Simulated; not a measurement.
# Si: energy landscapes, part 2 of 2

Aim: for Si, get the zone-centre phonons and trace the energy along mode 4.

DFT r2SCAN, scalar-relativistic, plane waves, PAW. Earlier steps stand in the parts before.

**10. Point x = 0.125 Å**

The input, input.yaml:

```yaml
crystal:
  lattice:
    - [-3.8319083593, 0.0, 0.0]
    - [0.0, 0.0, -6.3418199252]
    - [0.0, -6.6370599682, 0.0]
  atoms:
    - { symbol: Si, position: [0.5, 0.9369091215, 0.185500307] }
    - { symbol: Si, position: [1.0, 0.9369091215, 0.685500307] }
    - { symbol: Si, position: [0.0, 0.4369091215, 0.314499693] }
    - { symbol: Si, position: [0.5, 0.4369091215, 0.814499693] }
    - { symbol: Si, position: [0.5, 0.5630908785, 0.1478330264] }
    - { symbol: Si, position: [1.0, 0.5630908785, 0.6478330264] }
    - { symbol: Si, position: [0.0, 0.0630908785, 0.3521669736] }
    - { symbol: Si, position: [0.5, 0.0630908785, 0.8521669736] }
basis:
  ecutwfc: 500
kpoints:
  mp_grid: { grid: [8, 4, 4] }
hamiltonian:
  xc: r2scan
scf:
  occupations: { method: gaussian, width: 0.05 }
output:
  forces: true
  stress: true
  eigenvalues: true
```

Started as:

```sh
dft run input.yaml --threads 2 --pin off --max-ram 5120MiB --backend cpu --events-out ev --progress --plain --runs-dir out
```

The log of the run, cut to the lines that bear on the results:

```text
[...]
SCF converged after 6 iterations
Free energy (F): -5112.348021 eV
[...]
E sigma→0 (E₀):  -5112.348021 eV
Fermi energy:    6.642635 eV
[...]
--- Forces (eV/Å), atoms counted from 1 ---
  atom   1  Si     0.00000000     0.16102661     0.07594674
  atom   2  Si     0.00000000     0.16102661     0.07594674
  atom   3  Si     0.00000000    -0.16102661     0.07594674
  atom   4  Si     0.00000000    -0.16102661     0.07594674
  atom   5  Si    -0.00000000    -0.17124014    -0.07594671
  atom   6  Si    -0.00000000    -0.17124014    -0.07594671
  atom   7  Si    -0.00000000     0.17124014    -0.07594671
  atom   8  Si    -0.00000000     0.17124014    -0.07594671
[...]
--- Stress (GPa, compression-positive) ---
        0.125771       0.000000       0.000000
        0.000000      -0.211228       0.000000
        0.000000       0.000000      -0.801675
  P = ⅓ Tr σ = -0.2957 GPa (-2.957 kbar)
--- Band table (eV; the first three rows and the last of 45) ---
  k-point 0: bands = ["-6.4109", "-4.0935", "-4.0317", "-2.4844", "-1.5809", "-1.1425", "0.0989", "1.5178", "3.1341", "3.2572", "4.7669", "4.7767", "4.8181", "6.0312", "6.2194", "6.3178", "6.9675", "7.8390", "8.5591", "8.5835", "8.8624", "8.9503", "9.4908"]
[...]
```

It took 8.4 s on 2 threads of Intel Xeon 6975P-C (Granite Rapids), shared host; peak memory 0.7 GiB.

**11. At x = 0.075 Å**

The input, input.yaml:

```yaml
crystal:
  lattice:
    - [-3.8319083593, 0.0, 0.0]
    - [0.0, 0.0, -6.3418199252]
    - [0.0, -6.6370599682, 0.0]
  atoms:
    - { symbol: Si, position: [0.5, 0.9369091215, 0.1779668509] }
    - { symbol: Si, position: [1.0, 0.9369091215, 0.6779668509] }
    - { symbol: Si, position: [0.0, 0.4369091215, 0.3220331491] }
    - { symbol: Si, position: [0.5, 0.4369091215, 0.8220331491] }
    - { symbol: Si, position: [0.5, 0.5630908785, 0.1553664825] }
    - { symbol: Si, position: [1.0, 0.5630908785, 0.6553664825] }
    - { symbol: Si, position: [0.0, 0.0630908785, 0.3446335175] }
    - { symbol: Si, position: [0.5, 0.0630908785, 0.8446335175] }
basis:
  ecutwfc: 500
kpoints:
  mp_grid: { grid: [8, 4, 4] }
hamiltonian:
  xc: r2scan
scf:
  occupations: { method: gaussian, width: 0.05 }
output:
  forces: true
  stress: true
  eigenvalues: true
```

Started as:

```sh
dft run input.yaml --threads 2 --pin off --max-ram 5120MiB --backend cpu --events-out ev --progress --plain --runs-dir out
```

The log of the run, cut to the lines that bear on the results:

```text
[...]
SCF converged after 6 iterations
Free energy (F): -5112.400050 eV
[...]
E sigma→0 (E₀):  -5112.400050 eV
Fermi energy:    6.651332 eV
[...]
--- Forces (eV/Å), atoms counted from 1 ---
  atom   1  Si     0.00000000     0.09402867     0.02583010
  atom   2  Si     0.00000000     0.09402867     0.02583010
  atom   3  Si    -0.00000000    -0.09402867     0.02583010
  atom   4  Si    -0.00000000    -0.09402867     0.02583010
  atom   5  Si    -0.00000000    -0.09666691    -0.02583005
  atom   6  Si    -0.00000000    -0.09666691    -0.02583005
  atom   7  Si     0.00000000     0.09666691    -0.02583005
  atom   8  Si     0.00000000     0.09666691    -0.02583005
[...]
--- Stress (GPa, compression-positive) ---
        0.072907       0.000000      -0.000000
        0.000000      -0.080610       0.000000
        0.000000       0.000000      -0.309911
  P = ⅓ Tr σ = -0.1059 GPa (-1.059 kbar)
--- Band table (eV; the first three rows and the last of 45) ---
  k-point 0: bands = ["-6.4160", "-4.1112", "-4.0293", "-2.4687", "-1.6021", "-1.1651", "0.1112", "1.4946", "3.1307", "3.2506", "4.7542", "4.7579", "4.8214", "5.9933", "6.3011", "6.3397", "6.9630", "7.7646", "8.5282", "8.5362", "8.8767", "8.9731", "9.5424"]
[...]
```

Run time: 8.3 s. Hardware: 2 threads of Intel Xeon 6975P-C (Granite Rapids), shared host; peak memory 0.69 GiB.

**12. Point x = 0.025 Å**

The input, input.yaml:

```yaml
crystal:
  lattice:
    - [-3.8319083593, 0.0, 0.0]
    - [0.0, 0.0, -6.3418199252]
    - [0.0, -6.6370599682, 0.0]
  atoms:
    - { symbol: Si, position: [0.5, 0.9369091215, 0.1704333948] }
    - { symbol: Si, position: [1.0, 0.9369091215, 0.6704333948] }
    - { symbol: Si, position: [0.0, 0.4369091215, 0.3295666052] }
    - { symbol: Si, position: [0.5, 0.4369091215, 0.8295666052] }
    - { symbol: Si, position: [0.5, 0.5630908785, 0.1628999386] }
    - { symbol: Si, position: [1.0, 0.5630908785, 0.6628999386] }
    - { symbol: Si, position: [0.0, 0.0630908785, 0.3371000614] }
    - { symbol: Si, position: [0.5, 0.0630908785, 0.8371000614] }
basis:
  ecutwfc: 500
kpoints:
  mp_grid: { grid: [8, 4, 4] }
hamiltonian:
  xc: r2scan
scf:
  occupations: { method: gaussian, width: 0.05 }
output:
  forces: true
  stress: true
  eigenvalues: true
```

Started as:

```sh
dft run input.yaml --threads 2 --pin off --max-ram 5120MiB --backend cpu --events-out ev --progress --plain --runs-dir out
```

The log of the run, cut to the lines that bear on the results:

```text
Warning: RAYON_NUM_THREADS=2 ignored (pool sized by the plan → 2); use --threads N
[...]
[... 3 set-up lines as earlier in the session ...]
[...]
Crystal: 8 atoms, lattice volume = 161.289 Å³
Basis set: ecut = 500 eV, 4071 PW (Γ), exchange–correlation on 120×192×200 points (64 copies of the dense FFT grid, shifted against one another)
Bands: 24, of which v1, the nominal top of the filled ones, is band 16 counted from 1 (15 counted from 0)
[... 2 set-up lines as earlier in the session ...]
k-points: 45 of 128 (time reversal used)
[...]
SCF iter   1: F=—  HF=-5112.362399 eV  |F-HF|=—  |Δ(HF+E_count)|=         —  Δρ=3.56e-3  dr2=1.56e-2  dr2_τ=4.88e-2  ethr=1.77e-3  ⟨swp⟩=7.4  Hψ=6527  notcnv=0  defer=3
[...]
SCF iter   6: F=-5112.425164 eV  HF=-5112.425164 eV  |F-HF|=6.28e-9  |Δ(HF+E_count)|=   2.09e-7  Δρ=1.87e-6  dr2=6.15e-9  dr2_τ=9.48e-11  ethr=3.13e-10  ⟨swp⟩=8.7  Hψ=5158  notcnv=0
[...]
SCF converged after 6 iterations
Free energy (F): -5112.425164 eV
[...]
E sigma→0 (E₀):  -5112.425164 eV
Fermi energy:    6.654977 eV
[...]
--- Forces (eV/Å), atoms counted from 1 ---
  atom   1  Si     0.00000000     0.03176873    -0.00050180
  atom   2  Si     0.00000000     0.03176873    -0.00050180
  atom   3  Si     0.00000000    -0.03176873    -0.00050180
  atom   4  Si     0.00000000    -0.03176873    -0.00050180
  atom   5  Si    -0.00000000    -0.03021830     0.00050190
  atom   6  Si    -0.00000000    -0.03021830     0.00050190
  atom   7  Si     0.00000000     0.03021830     0.00050190
  atom   8  Si     0.00000000     0.03021830     0.00050190
[...]
--- Stress (GPa, compression-positive) ---
        0.045625       0.000000      -0.000000
        0.000000      -0.019594       0.000000
       -0.000000       0.000000      -0.047994
  P = ⅓ Tr σ = -0.0073 GPa (-0.073 kbar)
--- Band table (eV; the first three rows and the last of 45) ---
[... band rows left out ...]
[...]
```

Wall time 8.4 s (2 threads of Intel Xeon 6975P-C (Granite Rapids), shared host); peak memory 0.7 GiB.

**13. All points together**

All points in order; energies are free energies above the reference cell:

```csv
x (Å),ΔE (meV/cell),force along the mode (eV/Å),pressure (GPa),gap on the mesh (eV)
-0.200,215.8,2.315,-0.7,0.71
-0.100,50.7,1.038,-0.2,0.63
0.000,0.0,0.000,0.0,0.61
0.025,3.1,-0.248,0.0,0.61
0.050,12.4,-0.501,0.0,0.61
0.075,28.2,-0.763,-0.1,0.62
0.125,80.2,-1.329,-0.3,0.65
0.150,117.3,-1.638,-0.4,0.67
0.175,162.3,-1.967,-0.6,0.69
```

Not run, since symmetry makes them alike: 0.200 repeats -0.200, -0.150 repeats 0.150, 0.100 repeats -0.100, -0.050 repeats 0.050. Energy, pressure and gap are the same there.

**14. Results**

The summary covers parts 1 to 2.

| quantity | value |
| --- | --- |
| modes | 24 from 0 to 514 cm⁻¹ |
| harmonic wavenumber of the mode (freezing in a mode) | 109 cm⁻¹ |
| the same from the force at an amplitude of 0.025 Å (freezing in a mode) | 110 cm⁻¹ |

Normal modes: the cell is stable against its own zone-centre modes, which says nothing of other wave vectors. Freezing in a mode: the force at the smallest amplitude gives 110 cm⁻¹ against 109 cm⁻¹ from the phonon run, so the curve is close to a parabola there. No sampled point lies below the undisturbed cell. The gap on the mesh stays between 0.61 and 0.71 eV.
